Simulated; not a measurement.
**FeNH (singlet): B2PLYP over a scan of the distance Fe1–N2, def2-SVP**

Aim: run FeNH (singlet) with these functionals over a scan of the distance Fe1–N2, and hold them against the top wave-function level at the same points.

The runs use an electronic-structure code, Gaussian basis; def2-SVP, all electrons in the functionals, frozen cores in the correlation of double hybrids and RPA.

To be run: B2PLYP, at 1.227 Å; 1.380 Å; 1.554 Å; 1.720 Å; 1.889 Å; 2.185 Å; 2.521 Å; 2.893 Å; 3.484 Å; 4.199 Å; 5.181 Å.

45 further runs of the same task are left out: 12 for a known fault of the program, 1 for a mislabelled method, 26 that didn't finish, 6 set aside as unsound or not needed.

## 1. What is computed

The geometry derives from a PBE0/def2-TZVP stationary point (not a proven minimum). One bond is set to the value named and the two fragments are kept rigid.

3 atoms, charge 0, spin multiplicity 1.

Atoms are counted from 1 here; the program's logs count them from 0.

Bond lengths: Fe1–N2 1.554 Å, N2–H3 1.019 Å. Angles: Fe1–N2–H3 180.0°.

Coordinates:

```xyz
3
charge 0, multiplicity 1
Fe    0.00000    0.00000    1.37555
N     0.00000    0.00000   -0.17818
H     0.00000    0.00000   -1.19738
```

No dispersion term is added.

The geometry shown and the zero of energy belong to the point 1.554 Å. The yardstick, UCCSD(T), and other wave-function levels (R restricted, U unrestricted, valence and pair active spaces) come from earlier runs.

## 2. B2PLYP, 1.227 Å

in.yaml reads:

```yaml
crystal:
  periodic: [false, false, false]
  atoms:
    - {symbol: Fe, position_ang: [0.000000, 0.000000, 1.157733]}
    - {symbol: N, position_ang: [0.000000, 0.000000, -0.069267]}
    - {symbol: H, position_ang: [0.000000, 0.000000, -1.088465]}
basis:
  gaussian: {orbitals: def2-SVP}
magnetization: {spin_polarized: true, initial_magnetization: 0}
hamiltonian: {xc: {name: B2PLYP}}
correlation: {electrons: outside_noble_gas}
```

On the command line:

```bash
$ dft run in.yaml --threads 1 --pin off --events-out ev --progress --plain --max-ram 2393MiB
```

Log:

```text
Functional definition: B2PLYP
  name "B2PLYP"
  cite "Grimme, J. Chem. Phys. 124, 034108 (2006) doi:10.1063/1.2148954"
  cite "Becke, Phys. Rev. A 38, 3098 (1988) doi:10.1103/PhysRevA.38.3098"
  cite "Lee, Yang & Parr, Phys. Rev. B 37, 785 (1988) doi:10.1103/PhysRevB.37.785"
  parameter a = 0.53
  parameter c = 0.27
  exchange = (1 - a)*b88_x + a*exact_x
  correlation = (1 - c)*lyp_c + c*(mp2_os + mp2_ss)
530 factors; integrals over basis functions are off by at most 1.3e-3 eV
mean field evaluation 1: about -35857.7274 eV, gradient 4.2e1 eV
mean field evaluation 2: about -35857.8262 eV, gradient 4.2e1 eV
mean field evaluation 4: about -35861.2523 eV, gradient 2.9e1 eV
mean field evaluation 8: about -35863.6926 eV, gradient 4.6e-1 eV
mean field evaluation 16: about -35863.6943 eV, gradient 6.0e-5 eV
mean field evaluation 32: about -35864.1073 eV, gradient 1.4e-4 eV
mean field evaluation 64: about -35863.9794 eV, gradient 1.1e0 eV
mean field evaluation 96: about -35864.1056 eV, gradient 1.1e-1 eV
mean field evaluation 128: about -35848.4851 eV, gradient 4.3e1 eV
mean field evaluation 160: about -35864.1048 eV, gradient 3.2e-1 eV
mean field -35864.10729792 eV, -1317.9816336335 hartree, gradient 2.8e-6 eV, S^2 1.033819; 15 other end points of the search recorded, 0 dependent functions left out
10 core orbitals not correlated: weight in the atoms' cores, before any rotation towards them, 0.990 or more for the frozen orbitals, at most 0.006 for the correlated occupied ones
reference -35864.10741974 eV, -1317.9816381104 hartree; 7, 7 occupied and 33, 33 virtual orbitals, 530 factors
second order -17.29640120 eV of doubles, -0.00000000 eV of singles
Total energy: -35868.77744807 eV, -1318.1532584858 hartree
```

It took 13 s on 1 thread of Intel Xeon 6975P-C, shared host.

From the report: ⟨S²⟩ of the determinant 1.034 (pure singlet: 0.00). The determinant is far from a pure spin state, so its energy mixes those of several spin states (harmless only where they are near-degenerate, as at dissociation).

## 3. B2PLYP, 1.380 Å

in.yaml reads:

```yaml
crystal:
  periodic: [false, false, false]
  atoms:
    - {symbol: Fe, position_ang: [0.000000, 0.000000, 1.259733]}
    - {symbol: N, position_ang: [0.000000, 0.000000, -0.120267]}
    - {symbol: H, position_ang: [0.000000, 0.000000, -1.139465]}
basis:
  gaussian: {orbitals: def2-SVP}
magnetization: {spin_polarized: true, initial_magnetization: 0}
hamiltonian: {xc: {name: B2PLYP}}
correlation: {electrons: outside_noble_gas}
```

Launched as before.

Log, cut to the lines that bear on the results:

```text
Functional definition: B2PLYP
  name "B2PLYP"
  cite "Grimme, J. Chem. Phys. 124, 034108 (2006) doi:10.1063/1.2148954"
  cite "Becke, Phys. Rev. A 38, 3098 (1988) doi:10.1103/PhysRevA.38.3098"
  cite "Lee, Yang & Parr, Phys. Rev. B 37, 785 (1988) doi:10.1103/PhysRevB.37.785"
[...]
530 factors; integrals over basis functions are off by at most 1.3e-3 eV
[...]
mean field -35868.17201144 eV, -1318.1310091001 hartree, gradient 3.0e-6 eV, S^2 1.452159; 20 other end points of the search recorded, 0 dependent functions left out
10 core orbitals not correlated: weight in the atoms' cores, before any rotation towards them, 0.996 or more for the frozen orbitals, at most 0.002 for the correlated occupied ones
reference -35868.17213378 eV, -1318.1310135961 hartree; 7, 7 occupied and 33, 33 virtual orbitals, 530 factors
second order -16.97775456 eV of doubles, -0.00000000 eV of singles
Total energy: -35872.75612751 eV, -1318.2994722586 hartree
```

Wall time 21 s (1 thread of Intel Xeon 6975P-C, shared host).

From the report: ⟨S²⟩ of the determinant 1.452 (pure singlet: 0.00). The determinant is far from a pure spin state, so its energy mixes those of several spin states (harmless only where they are near-degenerate, as at dissociation).

## 4. B2PLYP, 1.554 Å

in.yaml reads:

```yaml
crystal:
  periodic: [false, false, false]
  atoms:
    - {symbol: Fe, position_ang: [0.000000, 0.000000, 1.375554]}
    - {symbol: N, position_ang: [0.000000, 0.000000, -0.178178]}
    - {symbol: H, position_ang: [0.000000, 0.000000, -1.197376]}
basis:
  gaussian: {orbitals: def2-SVP}
magnetization: {spin_polarized: true, initial_magnetization: 0}
hamiltonian: {xc: {name: B2PLYP}}
correlation: {electrons: outside_noble_gas}
```

Launched as before.

Log, cut to the lines that bear on the results:

```text
Functional definition: B2PLYP
  name "B2PLYP"
  cite "Grimme, J. Chem. Phys. 124, 034108 (2006) doi:10.1063/1.2148954"
  cite "Becke, Phys. Rev. A 38, 3098 (1988) doi:10.1103/PhysRevA.38.3098"
  cite "Lee, Yang & Parr, Phys. Rev. B 37, 785 (1988) doi:10.1103/PhysRevB.37.785"
[...]
530 factors; integrals over basis functions are off by at most 7.6e-4 eV
[...]
mean field -35869.99282131 eV, -1318.1979226287 hartree, gradient 3.5e-6 eV, S^2 2.369086; 23 other end points of the search recorded, 0 dependent functions left out
10 core orbitals not correlated: weight in the atoms' cores, before any rotation towards them, 0.998 or more for the frozen orbitals, at most 0.001 for the correlated occupied ones
reference -35869.99294442 eV, -1318.1979271529 hartree; 7, 7 occupied and 33, 33 virtual orbitals, 530 factors
second order -12.17780033 eV of doubles, -0.00000000 eV of singles
Total energy: -35873.28095051 eV, -1318.3187591480 hartree
```

Run time: 38 s. Hardware: 1 thread of Intel Xeon 6975P-C, shared host.

From the report: ⟨S²⟩ of the determinant 2.369 (pure singlet: 0.00). The determinant is far from a pure spin state, so its energy mixes those of several spin states (harmless only where they are near-degenerate, as at dissociation).

## 5. B2PLYP, 1.720 Å

in.yaml reads:

```yaml
crystal:
  periodic: [false, false, false]
  atoms:
    - {symbol: Fe, position_ang: [0.000000, 0.000000, -1.486399]}
    - {symbol: N, position_ang: [0.000000, 0.000000, 0.233601]}
    - {symbol: H, position_ang: [0.000000, 0.000000, 1.252799]}
basis:
  gaussian: {orbitals: def2-SVP}
magnetization: {spin_polarized: true, initial_magnetization: 0}
hamiltonian: {xc: {name: B2PLYP}}
correlation: {electrons: outside_noble_gas}
```

Same command.

Log, cut to the lines that bear on the results:

```text
Functional definition: B2PLYP
  name "B2PLYP"
  cite "Grimme, J. Chem. Phys. 124, 034108 (2006) doi:10.1063/1.2148954"
  cite "Becke, Phys. Rev. A 38, 3098 (1988) doi:10.1103/PhysRevA.38.3098"
  cite "Lee, Yang & Parr, Phys. Rev. B 37, 785 (1988) doi:10.1103/PhysRevB.37.785"
[...]
530 factors; integrals over basis functions are off by at most 7.9e-4 eV
[...]
mean field -35870.66179225 eV, -1318.2225068574 hartree, gradient 4.3e-6 eV, S^2 2.698218; 21 other end points of the search recorded, 0 dependent functions left out
10 core orbitals not correlated: weight in the atoms' cores, before any rotation towards them, 0.999 or more for the frozen orbitals, at most 0.000 for the correlated occupied ones
reference -35870.66191542 eV, -1318.2225113837 hartree; 7, 7 occupied and 33, 33 virtual orbitals, 530 factors
second order -10.21596471 eV of doubles, -0.00000000 eV of singles
Total energy: -35873.42022589 eV, -1318.3238774240 hartree
```

Wall time 26 s (1 thread of Intel Xeon 6975P-C, shared host).

From the report: ⟨S²⟩ of the determinant 2.698 (pure singlet: 0.00). The determinant is far from a pure spin state, so its energy mixes those of several spin states (harmless only where they are near-degenerate, as at dissociation).

From 1.554 Å: -13.4 kJ/mol.

## 6. B2PLYP, 1.889 Å

in.yaml reads:

```yaml
crystal:
  periodic: [false, false, false]
  atoms:
    - {symbol: Fe, position_ang: [0.000000, 0.000000, 1.599066]}
    - {symbol: N, position_ang: [0.000000, 0.000000, -0.289934]}
    - {symbol: H, position_ang: [0.000000, 0.000000, -1.309132]}
basis:
  gaussian: {orbitals: def2-SVP}
magnetization: {spin_polarized: true, initial_magnetization: 0}
hamiltonian: {xc: {name: B2PLYP}}
correlation: {electrons: outside_noble_gas}
```

Launched as before.

Log, cut to the lines that bear on the results:

```text
Functional definition: B2PLYP
  name "B2PLYP"
  cite "Grimme, J. Chem. Phys. 124, 034108 (2006) doi:10.1063/1.2148954"
  cite "Becke, Phys. Rev. A 38, 3098 (1988) doi:10.1103/PhysRevA.38.3098"
  cite "Lee, Yang & Parr, Phys. Rev. B 37, 785 (1988) doi:10.1103/PhysRevB.37.785"
[...]
530 factors; integrals over basis functions are off by at most 8.3e-4 eV
[...]
mean field -35870.60208119 eV, -1318.2203125165 hartree, gradient 1.3e-6 eV, S^2 2.852400; 19 other end points of the search recorded, 0 dependent functions left out
10 core orbitals not correlated: weight in the atoms' cores, before any rotation towards them, 1.000 or more for the frozen orbitals, at most 0.000 for the correlated occupied ones
reference -35870.60220406 eV, -1318.2203170318 hartree; 7, 7 occupied and 33, 33 virtual orbitals, 530 factors
second order -9.56583234 eV of doubles, -0.00000000 eV of singles
Total energy: -35873.18497879 eV, -1318.3152322525 hartree
```

It took 39 s on 1 thread of Intel Xeon 6975P-C, shared host.

From the report: ⟨S²⟩ of the determinant 2.852 (pure singlet: 0.00). The determinant is far from a pure spin state, so its energy mixes those of several spin states (harmless only where they are near-degenerate, as at dissociation).

From 1.554 Å: +9.3 kJ/mol.

## 7. B2PLYP, 2.185 Å

in.yaml reads:

```yaml
crystal:
  periodic: [false, false, false]
  atoms:
    - {symbol: Fe, position_ang: [0.000000, 0.000000, 1.796399]}
    - {symbol: N, position_ang: [0.000000, 0.000000, -0.388601]}
    - {symbol: H, position_ang: [0.000000, 0.000000, -1.407799]}
basis:
  gaussian: {orbitals: def2-SVP}
magnetization: {spin_polarized: true, initial_magnetization: 0}
hamiltonian: {xc: {name: B2PLYP}}
correlation: {electrons: outside_noble_gas}
```

The command is unchanged.

Log, cut to the lines that bear on the results:

```text
Functional definition: B2PLYP
  name "B2PLYP"
  cite "Grimme, J. Chem. Phys. 124, 034108 (2006) doi:10.1063/1.2148954"
  cite "Becke, Phys. Rev. A 38, 3098 (1988) doi:10.1103/PhysRevA.38.3098"
  cite "Lee, Yang & Parr, Phys. Rev. B 37, 785 (1988) doi:10.1103/PhysRevB.37.785"
[...]
530 factors; integrals over basis functions are off by at most 8.5e-4 eV
[...]
mean field -35869.83523859 eV, -1318.1921315707 hartree, gradient 7.8e-9 eV, S^2 2.971721; 22 other end points of the search recorded, 0 dependent functions left out
10 core orbitals not correlated: weight in the atoms' cores, before any rotation towards them, 1.000 or more for the frozen orbitals, at most 0.000 for the correlated occupied ones
reference -35869.83535979 eV, -1318.1921360247 hartree; 7, 7 occupied and 33, 33 virtual orbitals, 530 factors
second order -9.78917962 eV of doubles, -0.00000000 eV of singles
Total energy: -35872.47843829 eV, -1318.2892673679 hartree
```

Wall time 39 s (1 thread of Intel Xeon 6975P-C, shared host).

From the report: ⟨S²⟩ of the determinant 2.972 (pure singlet: 0.00). The determinant is far from a pure spin state, so its energy mixes those of several spin states (harmless only where they are near-degenerate, as at dissociation).

From 1.554 Å: +77.4 kJ/mol.

(Continued in part 2 of 2.)
